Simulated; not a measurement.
# CaZn: a listed cell, distorted in several ways, part 2 of 2

Aim: see how energy, forces, stress and gap of CaZn answer to moves of single atoms, further strains and shifts, distortions that keep the symmetry, other functionals. Nothing is relaxed unless a step says so.

DFT PBEsol, scalar-relativistic, plane waves, PAW.

## 7. A distortion of lower symmetry

The change: strain xx, yy, zz, yz, xz, xy = +1.0, +2.1, +4.6, +0.2, +0.3, -0.9 %; atoms moved by 0.10 Å root mean square, at most 0.10 Å.

File input.yaml:

```yaml
crystal:
  lattice:
    - [3.9588799995, -0.0369875268, 0.0124205996]
    - [-2.0114721376, 3.4840046067, -6.798e-07]
    - [0.0137280908, 0.0079250492, 4.5291439875]
  atoms:
    - { symbol: Ca, position: [0.002747291, 0.0013736455, -0.0229907843] }
    - { symbol: Zn, position: [0.663919379, 0.3319596845, 0.5229907843] }
basis:
  ecutwfc: 420
kpoints:
  mp_grid: { grid: [12, 12, 8] }
hamiltonian:
  xc: pbesol
scf:
  occupations: { method: gaussian, width: 0.1 }
output:
  forces: true
  stress: true
  eigenvalues: true
  populations: true
```

What it wrote, cut to the lines that bear on the results:

```text
Warning: 1 symmetry operations that the atoms keep within the bar at which the run's group was sought (crystal.symmetry.tolerance 1.0e-5, or twice it) were not taken beside the 1 unitary ones that the detection took (of a slab, those that keep its plane). If the more symmetric cell is [...]
Warning: RAYON_NUM_THREADS=1 ignored (pool sized by the plan → 1); use --threads N
[...]
Pseudopotentials: kind: paw
Pseudopotential: Ca, paw, valence charge 10, recommended cutoff 420 eV (normal), Ca.paw
Pseudopotential: Zn, paw, valence charge 12, recommended cutoff 420 eV (normal), Zn.paw
Functional definition: PBEsol
[...]
Crystal: 2 atoms, lattice volume = 62.132 Å³
Basis set: ecut = 420 eV, 1219 PW (Γ), exchange–correlation on 54×54×64 points (8 copies of the dense FFT grid, shifted against one another)
Bands: 15, of which v1, the nominal top of the filled ones, is band 11 counted from 1 (10 counted from 0)
Symmetry: 1 space group operations
Space group: P1 (ITA 1), of the structure as read, at distance tolerance 4.0e-5 Å
[...]
SCF iter   7: F=-5074.478647 eV  HF=-5074.478647 eV  |F-HF|=4.94e-9  |Δ(HF+E_count)|=   2.59e-8  Δρ=4.88e-6  dr2=2.22e-8  ethr=4.55e-10  ⟨swp⟩=4.7  Hψ=31971  notcnv=0
[...]
SCF converged after 7 iterations
Free energy (F): -5074.478647 eV
[...]
E sigma→0 (E₀):  -5074.475017 eV
Entropy (-TS):   -0.007260 eV (-3.630 meV/atom)
Fermi energy:    5.416076 eV
[...]
--- Forces (eV/Å), atoms counted from 1 ---
  atom   1  Ca    -0.06293828    -0.03635219     0.38027059
  atom   2  Zn     0.06293656     0.03635092    -0.38025558
[...]
--- Stress (GPa, compression-positive) ---
       -2.326376       0.208719      -0.210396
        0.208719      -2.567515      -0.121500
       -0.210396      -0.121500      -3.968760
  P = ⅓ Tr σ = -2.9542 GPa (-29.542 kbar)
--- Band table (eV; the first three rows and the last of 580) ---
  k-point 0: bands = ["-36.0863", "-17.1683", "-17.1161", "-17.1152", "-1.5936", "-1.5494", "-1.5471", "-1.5316", "-1.5289", "-0.3870", "6.0916", "7.2131", "7.5688", "7.7512", "9.1421"]
[...]
--- Löwdin populations: 2 sites ---
  site symbol       q [e]
     0     Ca      9.3145
     1     Zn     11.6951
  spilling = 0.045020 (of n_electrons = 22.000000)
```

It took 28 s on 1 thread of an x86-64 CPU, shared host; peak memory 0.84 GiB.

Site by site:

```tsv
atom	Löwdin electrons
Ca1	9.31
Zn2	11.70
```

The Löwdin counts miss 0.99 of the 22 electrons, which the atomic orbitals do not span, so they are no charges.

Sizes of the forces (eV/Å): Ca1 0.39, Zn2 0.39.

## 8. A distortion that keeps the symmetry

What differs from the listed cell: strain xx, yy, zz, yz, xz, xy = -5.0, -5.0, +1.0, +0.0, +0.0, +0.0 %.

File input.yaml:

```yaml
crystal:
  lattice:
    - [3.7237897868, 0.0, 0.0]
    - [-1.8618948934, 3.2248965538, 0.0]
    - [0.0, 0.0, 4.3756232249]
  atoms:
    - { symbol: Ca, position: [0.0, 0.0, 0.0] }
    - { symbol: Zn, position: [0.66666667, 0.33333333, 0.5] }
basis:
  ecutwfc: 420
kpoints:
  mp_grid: { grid: [12, 12, 10] }
hamiltonian:
  xc: pbesol
scf:
  occupations: { method: gaussian, width: 0.1 }
output:
  forces: true
  stress: true
  eigenvalues: true
```

What it wrote, cut to the lines that bear on the results:

```text
Warning: RAYON_NUM_THREADS=1 ignored (pool sized by the plan → 1); use --threads N
[...]
[... 4 set-up lines as earlier in the session ...]
[...]
Crystal: 2 atoms, lattice volume = 52.546 Å³
Basis set: ecut = 420 eV, 1023 PW (Γ), exchange–correlation on 50×50×60 points (8 copies of the dense FFT grid, shifted against one another)
Bands: 15, of which v1, the nominal top of the filled ones, is band 11 counted from 1 (10 counted from 0)
[... 1 set-up line as earlier in the session ...]
Space group: P-6m2 (ITA 187), of the structure as read, at distance tolerance 3.7e-5 Å
k-points: 114 of 1440 (time reversal used)
[...]
SCF iter   1: F=—  HF=-5074.611588 eV  |F-HF|=—  |Δ(HF+E_count)|=         —  Δρ=3.09e-3  dr2=4.73e-3  ethr=1.77e-3  ⟨swp⟩=6.4  Hψ=10187  notcnv=0
[...]
SCF iter   6: F=-5074.610041 eV  HF=-5074.610041 eV  |F-HF|=5.14e-8  |Δ(HF+E_count)|=   1.12e-6  Δρ=1.05e-5  dr2=8.28e-8  ethr=4.55e-10  ⟨swp⟩=3.4  Hψ=7319  notcnv=0
[...]
SCF converged after 6 iterations
Free energy (F): -5074.610041 eV
[...]
E sigma→0 (E₀):  -5074.607583 eV
Entropy (-TS):   -0.004917 eV (-2.458 meV/atom)
Fermi energy:    6.857733 eV
[...]
--- Forces (eV/Å), atoms counted from 1 ---
  atom   1  Ca     0.00000000    -0.00000000     0.00000000
  atom   2  Zn     0.00000000    -0.00000000     0.00000000
[...]
--- Stress (GPa, compression-positive) ---
        0.974852       0.000000       0.000000
        0.000000       0.974852       0.000000
        0.000000       0.000000      -0.581732
  P = ⅓ Tr σ = 0.4560 GPa (4.560 kbar)
--- Band table (eV; the first three rows and the last of 114) ---
  k-point 0: bands = ["-34.2008", "-15.3206", "-15.2141", "-15.2141", "-0.2754", "-0.1800", "-0.1800", "-0.1674", "-0.1674", "0.5241", "7.5030", "8.5564", "9.3976", "9.3976", "11.1199"]
[...]
```

Run time: 3.9 s. Hardware: 1 thread of an x86-64 CPU, shared host; peak memory 0.44 GiB.

## 9. A single atom displaced

The change: atom 1 (Ca) moved by 0.05 Å.

File input.yaml:

```yaml
crystal:
  lattice:
    - [3.918170211, 0.0, 0.0]
    - [-1.9590851055, 3.3932349391, 0.0]
    - [0.0, 0.0, 4.330628]
  atoms:
    - { symbol: Ca, position: [-0.0016910194, 0.0095985101, -0.0041148766] }
    - { symbol: Zn, position: [0.66666667, 0.33333333, 0.5] }
basis:
  ecutwfc: 420
kpoints:
  mp_grid: { grid: [12, 12, 8] }
hamiltonian:
  xc: pbesol
scf:
  occupations: { method: gaussian, width: 0.1 }
output:
  forces: true
  stress: true
  eigenvalues: true
```

What it wrote, cut to the lines that bear on the results:

```text
Warning: RAYON_NUM_THREADS=1 ignored (pool sized by the plan → 1); use --threads N
[...]
[... 4 set-up lines as earlier in the session ...]
[...]
Crystal: 2 atoms, lattice volume = 57.577 Å³
Basis set: ecut = 420 eV, 1143 PW (Γ), exchange–correlation on 54×54×60 points (8 copies of the dense FFT grid, shifted against one another)
Bands: 15, of which v1, the nominal top of the filled ones, is band 11 counted from 1 (10 counted from 0)
[... 1 set-up line as earlier in the session ...]
Space group: P1 (ITA 1), of the structure as read, at distance tolerance 3.9e-5 Å
k-points: 580 of 1152 (time reversal used)
[...]
SCF iter   1: F=—  HF=-5074.601938 eV  |F-HF|=—  |Δ(HF+E_count)|=         —  Δρ=2.67e-3  dr2=3.30e-3  ethr=1.77e-3  ⟨swp⟩=6.2  Hψ=51661  notcnv=0
[...]
SCF iter   6: F=-5074.600986 eV  HF=-5074.600986 eV  |F-HF|=2.03e-8  |Δ(HF+E_count)|=   9.01e-7  Δρ=7.28e-6  dr2=4.22e-8  ethr=4.55e-10  ⟨swp⟩=3.3  Hψ=37206  notcnv=0
[...]
SCF converged after 6 iterations
Free energy (F): -5074.600986 eV
[...]
E sigma→0 (E₀):  -5074.597739 eV
Entropy (-TS):   -0.006494 eV (-3.247 meV/atom)
Fermi energy:    6.030101 eV
[...]
--- Forces (eV/Å), atoms counted from 1 ---
  atom   1  Ca     0.04556534    -0.05479366     0.04429659
  atom   2  Zn    -0.04555039     0.05477546    -0.04423892
[...]
--- Stress (GPa, compression-positive) ---
       -1.325849      -0.146961       0.008242
       -0.146961      -1.706766      -0.009774
        0.008242      -0.009774      -2.289392
  P = ⅓ Tr σ = -1.7740 GPa (-17.740 kbar)
--- Band table (eV; the first three rows and the last of 580) ---
  k-point 0: bands = ["-35.2575", "-16.3515", "-16.2905", "-16.2888", "-1.0346", "-0.9692", "-0.9687", "-0.9634", "-0.9532", "0.0006", "6.9329", "8.1130", "8.3065", "8.3350", "9.9935"]
[...]
```

Wall time 19 s (1 thread of an x86-64 CPU, shared host); peak memory 0.81 GiB.

Sizes of the forces (eV/Å): Ca1 0.08, Zn2 0.08.

## 10. All points side by side

What follows sums up all 2 parts.

```
step                                             case  energy (meV/atom)  pressure (GPa)  largest force (eV/Å)  gap on the mesh (eV)
   2             a distortion that keeps the symmetry               +0.0            -0.4                  0.00                  0.00
   3             a distortion that keeps the symmetry               +7.6            -1.6                  0.00                  0.00
   4                          a single atom displaced             +22.4*            -1.6                  0.37                  0.00
   5  another functional, on a distorted cell: r2SCAN                n/a            -3.3                  0.00                  0.00
   6             a distortion that keeps the symmetry               -1.0            -0.6                  0.00                  0.00
   7                   a distortion of lower symmetry             +70.5*            -3.0                  0.39                  0.00
   8             a distortion that keeps the symmetry               +4.2             0.5                  0.00                  0.00
   9                          a single atom displaced              +9.2*            -1.8                  0.08                  0.00
```

Energies are counted from step 2, with the smearing taken to zero; a star marks another k mesh, which can shift energies by itself, so starred rows don't rank against the others. Other atoms or functionals have another zero of energy (n/a). A gap of 0.00 means none on the mesh at this level.

In words: Among the distorted cells of the listed formula and level the largest force, 0.39 eV/Å, comes in step 7, shared by 2 atoms. The pressure is 0.5 GPa in the smallest cell and -3.0 GPa in the largest; between them shape and moved atoms count too. The distorted cells of the listed formula and level show no gap on the mesh.
